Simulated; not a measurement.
# GaNHS (quartet): r2SCAN0, wB97M-V, B2PLYP, RPA-PBE over vertical spin and charge gaps and displaced geometries, cc-pVDZ, part 2 of 3

Gaussian basis; cc-pVDZ, all electrons in the functionals, frozen cores in the correlation of double hybrids and RPA. The steps go on from the part before.

## Step 11: wB97M-V, displaced geometry v1

The input, in.yaml:

```yaml
crystal:
  periodic: [false, false, false]
  atoms:
    - {symbol: N, position_ang: [-0.011961, -1.405521, 1.195233]}
    - {symbol: Ga, position_ang: [-0.012794, 0.408261, 0.488734]}
    - {symbol: S, position_ang: [0.035170, -0.206439, -1.598373]}
    - {symbol: H, position_ang: [-0.067607, -2.141968, 0.431154]}
basis:
  gaussian: {orbitals: cc-pVDZ}
magnetization: {spin_polarized: true, initial_magnetization: 3}
hamiltonian: {xc: {name: wB97M-V}}
output: {forces: true, orbitals: {seedname: orbitals}}
```

The run is started by

```bash
$ dft run in.yaml --threads 1 --pin off --events-out ev --progress --plain --max-ram 2393MiB
```

Log:

```text
Functional definition: wB97M-V
  name "wB97M-V"
  cite "Mardirossian & Head-Gordon, J. Chem. Phys. 144, 214110 (2016) doi:10.1063/1.4952647"
  cite "Becke, J. Chem. Phys. 107, 8554 (1997) doi:10.1063/1.475007"
  cite "Vydrov & Van Voorhis, J. Chem. Phys. 133, 244103 (2010) doi:10.1063/1.3521275"
  # Of w^i u^j: cxij and so on, Table III.
  parameter omega = 0.3/bohr
  parameter cx = 0.15
  parameter cx01 = 1.007
  parameter cx10 = 0.259
  parameter css00 = 0.443
  parameter css04 = -1.437
  parameter css10 = -4.535
  parameter css20 = -3.390
  parameter css43 = 4.278
  parameter cos00 = 1.000
  parameter cos10 = 1.358
  parameter cos20 = 2.924
  parameter cos21 = -8.812
  parameter cos60 = -1.390
  parameter cos61 = 9.142
  parameter b = 6.0
  parameter c = 0.01
  gx(w, u) = 1 - cx + cx01*u + cx10*w
  gss(w, u) = css00 + css04*u^4 + css10*w + css20*w^2 + css43*w^4*u^3
  gos(w, u) = cos00 + cos10*w + (cos20 + cos21*u)*w^2 + (cos60 + cos61*u)*w^6
  exchange = spin_sum(e_x_unif_sr(omega)*gx(b97_w, b97_u_x)) + cx*exact_x_sr(omega) + exact_x_lr(omega)
  correlation = spin_sum(e_c_pw_mod_same_spin*gss(b97_w, b97_u_same))
      + integral(e_c_pw_mod_opposite_spin*gos(b97_w_opposite, b97_u_opposite)) + vv10(b, c)
700 factors; integrals over basis functions are off by at most 5.0e-4 eV
182 factors; integrals over basis functions are off by at most 6.5e-6 eV
mean field evaluation 1: about -64705.5266 eV, gradient 3.3e1 eV
mean field evaluation 2: about -64690.4052 eV, gradient 6.0e1 eV
mean field evaluation 4: about -64711.3496 eV, gradient 5.6e0 eV
mean field evaluation 8: about -64711.7992 eV, gradient 7.2e-1 eV
mean field evaluation 16: about -64711.9311 eV, gradient 5.0e-2 eV
mean field evaluation 32: about -64711.9313 eV, gradient 9.4e-4 eV
mean field evaluation 64: about -64711.8024 eV, gradient 1.7e0 eV
mean field -64711.93134960 eV, -2378.1196137752 hartree, gradient 2.4e-5 eV, S^2 3.773021; 6 other end points of the search recorded, 0 dependent functions left out
the calculation of the forces begins
reference -64711.93138548 eV, -2378.1196150937 hartree; 29, 26 occupied and 35, 38 virtual orbitals, 700 factors
Total energy: -64711.93138548 eV, -2378.1196150937 hartree
Atom 0 at    -0.011961    -1.405521     1.195233 Å, force    -0.077963    -0.842959    -0.398689 eV/Å
Atom 1 at    -0.012794     0.408261     0.488734 Å, force     0.018673     0.158769    -0.143959 eV/Å
Atom 2 at     0.035170    -0.206439    -1.598373 Å, force    -0.014457     0.004225     0.008899 eV/Å
Atom 3 at    -0.067607    -2.141968     0.431154 Å, force     0.073747     0.679965     0.533749 eV/Å
Dipole moment:    -0.022733     0.116901     0.211635 e Å
```

Wall time 68 s (1 thread of Arm Neoverse N1, shared host); peak memory 0.31 GiB.

From the report: ⟨S²⟩ of the determinant 3.773 (pure quartet: 3.75).

From charge 0, quartet: +0.011 eV.

## Step 12: wB97M-V, displaced geometry v2

The input, in.yaml:

```yaml
crystal:
  periodic: [false, false, false]
  atoms:
    - {symbol: N, position_ang: [0.122690, -1.401188, 1.165564]}
    - {symbol: Ga, position_ang: [-0.042184, 0.437110, 0.481812]}
    - {symbol: S, position_ang: [0.034437, -0.269324, -1.570862]}
    - {symbol: H, position_ang: [0.117545, -2.197307, 0.447076]}
basis:
  gaussian: {orbitals: cc-pVDZ}
magnetization: {spin_polarized: true, initial_magnetization: 3}
hamiltonian: {xc: {name: wB97M-V}}
output: {orbitals: {seedname: orbitals}}
```

Launched as before.

Log, shortened:

```text
Functional definition: wB97M-V
  name "wB97M-V"
  cite "Mardirossian & Head-Gordon, J. Chem. Phys. 144, 214110 (2016) doi:10.1063/1.4952647"
  cite "Becke, J. Chem. Phys. 107, 8554 (1997) doi:10.1063/1.475007"
  cite "Vydrov & Van Voorhis, J. Chem. Phys. 133, 244103 (2010) doi:10.1063/1.3521275"
  # Of w^i u^j: cxij and so on, Table III.
[...]
  gx(w, u) = 1 - cx + cx01*u + cx10*w
[...]
700 factors; integrals over basis functions are off by at most 5.1e-4 eV
182 factors; integrals over basis functions are off by at most 5.4e-6 eV
[...]
mean field -64711.91226394 eV, -2378.1189123903 hartree, gradient 1.8e-5 eV, S^2 3.775991; 6 other end points of the search recorded, 0 dependent functions left out
reference -64711.91229989 eV, -2378.1189137114 hartree; 29, 26 occupied and 35, 38 virtual orbitals, 700 factors
Total energy: -64711.91229989 eV, -2378.1189137114 hartree
```

It took 62 s on 1 thread of Arm Neoverse N1, shared host; peak memory 0.3 GiB.

From the report: ⟨S²⟩ of the determinant 3.776 (pure quartet: 3.75).

From charge 0, quartet: +0.030 eV.

## Step 13: B2PLYP, charge 0, quartet

The input, in.yaml:

```yaml
crystal:
  periodic: [false, false, false]
  atoms:
    - {symbol: N, position_ang: [0.000000, -1.403476, 1.173608]}
    - {symbol: Ga, position_ang: [0.000000, 0.426448, 0.478262]}
    - {symbol: S, position_ang: [0.000000, -0.247562, -1.566231]}
    - {symbol: H, position_ang: [0.000000, -2.120276, 0.433493]}
basis:
  gaussian: {orbitals: cc-pVDZ}
magnetization: {spin_polarized: true, initial_magnetization: 3}
hamiltonian: {xc: {name: B2PLYP}}
correlation: {electrons: outside_noble_gas}
```

The command is unchanged.

Log, shortened:

```text
Functional definition: B2PLYP
  name "B2PLYP"
  cite "Grimme, J. Chem. Phys. 124, 034108 (2006) doi:10.1063/1.2148954"
  cite "Becke, Phys. Rev. A 38, 3098 (1988) doi:10.1103/PhysRevA.38.3098"
  cite "Lee, Yang & Parr, Phys. Rev. B 37, 785 (1988) doi:10.1103/PhysRevB.37.785"
[...]
698 factors; integrals over basis functions are off by at most 1.3e-3 eV
[...]
mean field -64696.66808608 eV, -2377.5586991867 hartree, gradient 7.6e-6 eV, S^2 3.782915; 8 other end points of the search recorded, 0 dependent functions left out
20 core orbitals not correlated: weight in the atoms' cores, before any rotation towards them, 0.876 or more for the frozen orbitals, at most 0.122 for the correlated occupied ones
reference -64696.66821410 eV, -2377.5587038916 hartree; 9, 6 occupied and 35, 38 virtual orbitals, 698 factors
second order -10.19167036 eV of doubles, -0.00000000 eV of singles
Total energy: -64699.41996510 eV, -2377.6598288755 hartree
```

Wall time 27 s (1 thread of Arm Neoverse N1, shared host).

From the report: ⟨S²⟩ of the determinant 3.783 (pure quartet: 3.75).

## Step 14: B2PLYP, charge 0, doublet

in.yaml, as its differences from that of step 13:

```diff
@@ -9,3 +9,3 @@
   gaussian: {orbitals: cc-pVDZ}
-magnetization: {spin_polarized: true, initial_magnetization: 3}
+magnetization: {spin_polarized: true, initial_magnetization: 1}
 hamiltonian: {xc: {name: B2PLYP}}
```

Same command.

Log, shortened:

```text
Functional definition: B2PLYP
  name "B2PLYP"
  cite "Grimme, J. Chem. Phys. 124, 034108 (2006) doi:10.1063/1.2148954"
  cite "Becke, Phys. Rev. A 38, 3098 (1988) doi:10.1103/PhysRevA.38.3098"
  cite "Lee, Yang & Parr, Phys. Rev. B 37, 785 (1988) doi:10.1103/PhysRevB.37.785"
[...]
698 factors; integrals over basis functions are off by at most 1.3e-3 eV
[...]
mean field -64696.57254602 eV, -2377.5551881542 hartree, gradient 2.8e-6 eV, S^2 1.729066; 16 other end points of the search recorded, 0 dependent functions left out
20 core orbitals not correlated: weight in the atoms' cores, before any rotation towards them, 0.895 or more for the frozen orbitals, at most 0.100 for the correlated occupied ones
reference -64696.57267383 eV, -2377.5551928511 hartree; 8, 7 occupied and 36, 37 virtual orbitals, 698 factors
second order -10.34274486 eV of doubles, -0.00000000 eV of singles
Total energy: -64699.36521494 eV, -2377.6578168441 hartree
```

Run time: 59 s. Hardware: 1 thread of Arm Neoverse N1, shared host.

From the report: ⟨S²⟩ of the determinant 1.729 (pure doublet: 0.75). The determinant of B2PLYP (⟨S²⟩ 1.73) is far from a pure spin state, so its energy mixes those of several spin states; that is harmless only where they are near-degenerate.

From charge 0, quartet: +0.055 eV.

## Step 15: B2PLYP, charge 0, sextet

in.yaml, as its differences from that of step 14:

```diff
@@ -9,3 +9,3 @@
   gaussian: {orbitals: cc-pVDZ}
-magnetization: {spin_polarized: true, initial_magnetization: 1}
+magnetization: {spin_polarized: true, initial_magnetization: 5}
 hamiltonian: {xc: {name: B2PLYP}}
```

Same command.

Log, shortened:

```text
Functional definition: B2PLYP
  name "B2PLYP"
  cite "Grimme, J. Chem. Phys. 124, 034108 (2006) doi:10.1063/1.2148954"
  cite "Becke, Phys. Rev. A 38, 3098 (1988) doi:10.1103/PhysRevA.38.3098"
  cite "Lee, Yang & Parr, Phys. Rev. B 37, 785 (1988) doi:10.1103/PhysRevB.37.785"
[...]
698 factors; integrals over basis functions are off by at most 1.3e-3 eV
[...]
mean field -64693.08632310 eV, -2377.4270718250 hartree, gradient 4.9e-6 eV, S^2 8.771504; 2 other end points of the search recorded, 0 dependent functions left out
20 core orbitals not correlated, not the lowest: weight in the atoms' cores, before any rotation towards them, 0.834 or more for the frozen orbitals, at most 0.207 for the correlated occupied ones
reference -64693.08645078 eV, -2377.4270765172 hartree; 10, 5 occupied and 34, 39 virtual orbitals, 698 factors
second order -8.58235326 eV of doubles, -0.00000000 eV of singles
Total energy: -64695.40368616 eV, -2377.5122333467 hartree
```

It took 11 s on 1 thread of Arm Neoverse N1, shared host.

From the report: ⟨S²⟩ of the determinant 8.772 (pure sextet: 8.75).

From charge 0, quartet: +4.016 eV.

## Step 16: B2PLYP, charge 1, triplet

in.yaml, as its differences from that of step 15:

```diff
@@ -9,3 +9,4 @@
   gaussian: {orbitals: cc-pVDZ}
-magnetization: {spin_polarized: true, initial_magnetization: 5}
+total_charge: 1
+magnetization: {spin_polarized: true, initial_magnetization: 2}
 hamiltonian: {xc: {name: B2PLYP}}
```

The command is unchanged.

Log, shortened:

```text
Functional definition: B2PLYP
  name "B2PLYP"
  cite "Grimme, J. Chem. Phys. 124, 034108 (2006) doi:10.1063/1.2148954"
  cite "Becke, Phys. Rev. A 38, 3098 (1988) doi:10.1103/PhysRevA.38.3098"
  cite "Lee, Yang & Parr, Phys. Rev. B 37, 785 (1988) doi:10.1103/PhysRevB.37.785"
[...]
698 factors; integrals over basis functions are off by at most 1.3e-3 eV
[...]
mean field -64688.11106679 eV, -2377.2442345281 hartree, gradient 3.2e-6 eV, S^2 2.831692; 13 other end points of the search recorded, 0 dependent functions left out
20 core orbitals not correlated: weight in the atoms' cores, before any rotation towards them, 0.515 or more for the frozen orbitals, at most 0.484 for the correlated occupied ones
reference -64688.11119245 eV, -2377.2442391458 hartree; 8, 6 occupied and 36, 38 virtual orbitals, 698 factors
second order -8.71882241 eV of doubles, -0.00000000 eV of singles
Total energy: -64690.46527450 eV, -2377.3307500656 hartree
```

It took 76 s on 1 thread of Arm Neoverse N1, shared host.

From the report: ⟨S²⟩ of the determinant 2.832 (pure triplet: 2.00). The determinant of B2PLYP (⟨S²⟩ 2.83) is far from a pure spin state, so its energy mixes those of several spin states; that is harmless only where they are near-degenerate.

From charge 0, quartet: +8.955 eV.

## Step 17: B2PLYP, charge 1, quintet

in.yaml, as its differences from that of step 16:

```diff
@@ -10,3 +10,3 @@
 total_charge: 1
-magnetization: {spin_polarized: true, initial_magnetization: 2}
+magnetization: {spin_polarized: true, initial_magnetization: 4}
 hamiltonian: {xc: {name: B2PLYP}}
```

The command is unchanged.

Log, shortened:

```text
Functional definition: B2PLYP
  name "B2PLYP"
  cite "Grimme, J. Chem. Phys. 124, 034108 (2006) doi:10.1063/1.2148954"
  cite "Becke, Phys. Rev. A 38, 3098 (1988) doi:10.1103/PhysRevA.38.3098"
  cite "Lee, Yang & Parr, Phys. Rev. B 37, 785 (1988) doi:10.1103/PhysRevB.37.785"
[...]
698 factors; integrals over basis functions are off by at most 1.3e-3 eV
[...]
mean field -64688.01137247 eV, -2377.2405708295 hartree, gradient 1.2e-6 eV, S^2 6.026589; 4 other end points of the search recorded, 0 dependent functions left out
20 core orbitals not correlated: weight in the atoms' cores, before any rotation towards them, 0.651 or more for the frozen orbitals, at most 0.344 for the correlated occupied ones
reference -64688.01150033 eV, -2377.2405755281 hartree; 9, 5 occupied and 35, 39 virtual orbitals, 698 factors
second order -8.50151362 eV of doubles, -0.00000000 eV of singles
Total energy: -64690.30690901 eV, -2377.3249302411 hartree
```

Run time: 29 s. Hardware: 1 thread of Arm Neoverse N1, shared host.

From the report: ⟨S²⟩ of the determinant 6.027 (pure quintet: 6.00).

From charge 0, quartet: +9.113 eV.

## Step 18: B2PLYP, displaced geometry v1

The input, in.yaml:

```yaml
crystal:
  periodic: [false, false, false]
  atoms:
    - {symbol: N, position_ang: [-0.011961, -1.405521, 1.195233]}
    - {symbol: Ga, position_ang: [-0.012794, 0.408261, 0.488734]}
    - {symbol: S, position_ang: [0.035170, -0.206439, -1.598373]}
    - {symbol: H, position_ang: [-0.067607, -2.141968, 0.431154]}
basis:
  gaussian: {orbitals: cc-pVDZ}
magnetization: {spin_polarized: true, initial_magnetization: 3}
hamiltonian: {xc: {name: B2PLYP}}
correlation: {electrons: outside_noble_gas}
```

Launched as before.

Log, shortened:

```text
Functional definition: B2PLYP
  name "B2PLYP"
  cite "Grimme, J. Chem. Phys. 124, 034108 (2006) doi:10.1063/1.2148954"
  cite "Becke, Phys. Rev. A 38, 3098 (1988) doi:10.1103/PhysRevA.38.3098"
  cite "Lee, Yang & Parr, Phys. Rev. B 37, 785 (1988) doi:10.1103/PhysRevB.37.785"
[...]
700 factors; integrals over basis functions are off by at most 5.0e-4 eV
[...]
mean field -64696.67313230 eV, -2377.5588846318 hartree, gradient 7.0e-6 eV, S^2 3.780554; 8 other end points of the search recorded, 0 dependent functions left out
20 core orbitals not correlated: weight in the atoms' cores, before any rotation towards them, 0.898 or more for the frozen orbitals, at most 0.098 for the correlated occupied ones
reference -64696.67326136 eV, -2377.5588893749 hartree; 9, 6 occupied and 35, 38 virtual orbitals, 700 factors
second order -10.10868805 eV of doubles, -0.00000000 eV of singles
Total energy: -64699.40260714 eV, -2377.6591909821 hartree
```

Run time: 25 s. Hardware: 1 thread of Arm Neoverse N1, shared host.

From the report: ⟨S²⟩ of the determinant 3.781 (pure quartet: 3.75).

From charge 0, quartet: +0.017 eV.

## Step 19: B2PLYP, displaced geometry v2

The input, in.yaml:

```yaml
crystal:
  periodic: [false, false, false]
  atoms:
    - {symbol: N, position_ang: [0.122690, -1.401188, 1.165564]}
    - {symbol: Ga, position_ang: [-0.042184, 0.437110, 0.481812]}
    - {symbol: S, position_ang: [0.034437, -0.269324, -1.570862]}
    - {symbol: H, position_ang: [0.117545, -2.197307, 0.447076]}
basis:
  gaussian: {orbitals: cc-pVDZ}
magnetization: {spin_polarized: true, initial_magnetization: 3}
hamiltonian: {xc: {name: B2PLYP}}
correlation: {electrons: outside_noble_gas}
```

Same command.

Log, shortened:

```text
Functional definition: B2PLYP
  name "B2PLYP"
  cite "Grimme, J. Chem. Phys. 124, 034108 (2006) doi:10.1063/1.2148954"
  cite "Becke, Phys. Rev. A 38, 3098 (1988) doi:10.1103/PhysRevA.38.3098"
  cite "Lee, Yang & Parr, Phys. Rev. B 37, 785 (1988) doi:10.1103/PhysRevB.37.785"
[...]
700 factors; integrals over basis functions are off by at most 5.1e-4 eV
[...]
mean field -64696.62651478 eV, -2377.5571714696 hartree, gradient 6.0e-6 eV, S^2 3.786284; 8 other end points of the search recorded, 0 dependent functions left out
20 core orbitals not correlated: weight in the atoms' cores, before any rotation towards them, 0.895 or more for the frozen orbitals, at most 0.101 for the correlated occupied ones
reference -64696.62664369 eV, -2377.5571762069 hartree; 9, 6 occupied and 35, 38 virtual orbitals, 700 factors
second order -10.31401287 eV of doubles, -0.00000000 eV of singles
Total energy: -64699.41142716 eV, -2377.6595151120 hartree
```

Run time: 23 s. Hardware: 1 thread of Arm Neoverse N1, shared host.

From the report: ⟨S²⟩ of the determinant 3.786 (pure quartet: 3.75).

From charge 0, quartet: +0.009 eV.

(Continued in part 3 of 3.)
